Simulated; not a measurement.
# Ca2SnN: what a guessed cell relaxes into

Where does this trial cell of Ca2SnN go when cell and atoms are let free?

Computed with an electronic-structure code (DFT PBE, scalar-relativistic, plane waves, PAW, unless a step's input says otherwise).

## Step 1: Starting point

The structure is trigonal, space group P3m1 (No. 156). The conventional cell has a = 4.013 Å, b = 4.013 Å, c = 6.766 Å, α = 90.00°, β = 90.00°, γ = 120.00°. Ca (site symmetry 3m) is surrounded by 3 N at 2.61 Å and 3 Sn at 2.83 Å. Ca (site symmetry 3m) is surrounded by 1 N at 2.50 Å and 3 Sn at 2.74 Å. Around Sn (site symmetry 3m) lie 6 Ca at 2.74 to 2.83 Å. N (site symmetry 3m) is surrounded by 4 Ca at 2.50 to 2.61 Å.

As a file:

```xyz
4
Lattice="4.0130 0.0000 0.0000 -2.0065 3.4754 0.0000 0.0000 0.0000 6.7665" Properties=species:S:1:pos:R:3 pbc="T T T"
Ca    2.0065    1.1585    5.5970
Ca    0.0000    2.3169    2.5234
Sn    0.0000    0.0000    3.9794
N     0.0000    2.3169    0.0284
```

A structure generator made this guess: species swapped into a database cell of LuAgTe2 (P3m1, No. 156), with Sn on the Lu sites, N on the Ag sites and Ca on the Te sites. Lengths come from tabulated atomic sizes and are only a guess.

## Step 2: The guess as it stands, on a coarse mesh

input.yaml

```yaml
crystal:
  lattice:
    - [4.01300744, 0.0, 0.0]
    - [-2.00650372, 3.47536639, 0.0]
    - [0.0, 0.0, 6.76646917]
  atoms:
    - { symbol: Ca, position: [0.66666667, 0.33333333, 0.82716191] }
    - { symbol: Ca, position: [0.33333333, 0.66666667, 0.37293065] }
    - { symbol: Sn, position: [0.0, 0.0, 0.58810848] }
    - { symbol: "N", position: [0.33333333, 0.66666667, 0.00419995] }
basis:
  ecutwfc: 420
kpoints:
  mp_grid: { grid: [6, 6, 4] }
hamiltonian:
  xc: pbe
scf:
  occupations: { method: gaussian, width: 0.1 }
  lower_state_search: "off"
output:
  forces: true
  stress: true
  eigenvalues: true
```

The run is started by

```bash
> dft run input.yaml --threads 1 --pin off --max-ram 2560MiB --backend cpu --events-out ev --progress --plain --runs-dir out
```

The program printed, shortened:

```text
Warning: RAYON_NUM_THREADS=1 ignored (pool sized by the plan → 1); use --threads N
[...]
Pseudopotentials: kind: paw
Pseudopotential: Ca, paw, valence charge 10, recommended cutoff 420 eV (normal), Ca.paw
Pseudopotential: Sn, paw, valence charge 14, recommended cutoff 420 eV (normal), Sn.paw
Pseudopotential: N, paw, valence charge 5, recommended cutoff 420 eV (normal), N.paw
Functional definition: PBE
[...]
Crystal: 4 atoms, lattice volume = 94.370 Å³
Basis set: ecut = 420 eV, 1859 PW (Γ), exchange–correlation on 54×54×96 points (8 copies of the dense FFT grid, shifted against one another)
Bands: 24, of which v1, the nominal top of the filled ones, is band 20 counted from 1 (19 counted from 0)
Symmetry: 6 space group operations
[...]
SCF converged after 8 iterations
Free energy (F): -10039.452696 eV
[...]
E sigma→0 (E₀):  -10039.438362 eV
Entropy (-TS):   -0.028670 eV (-7.167 meV/atom)
Fermi energy:    7.172839 eV
[...]
--- Forces (eV/Å), atoms counted from 1 ---
  atom   1  Ca     0.00000000     0.00000000     4.55611947
  atom   2  Ca    -0.00000000     0.00000000    -4.61443241
  atom   3  Sn     0.00000000     0.00000000     0.89523647
  atom   4  N     -0.00000000    -0.00000000    -0.83671448
[...]
--- Stress (GPa, compression-positive) ---
       13.147952       0.000000       0.000000
        0.000000      13.147952       0.000000
        0.000000       0.000000       5.652595
  P = ⅓ Tr σ = 10.6495 GPa (106.495 kbar)
--- Band table (eV; the first three rows and the last of 24) ---
[... band rows left out ...]
[...]
```

It took 3.7 s on 1 thread of AMD EPYC 7B13 (Zen 3), shared host; peak memory 0.4 GiB.

Read-out: pressure 10.6 GPa, largest force 4.61 eV/Å, gap on this mesh none (metal). A guess like this is first relaxed loosely on the coarse mesh.

(Continued in part 2 of 3.)
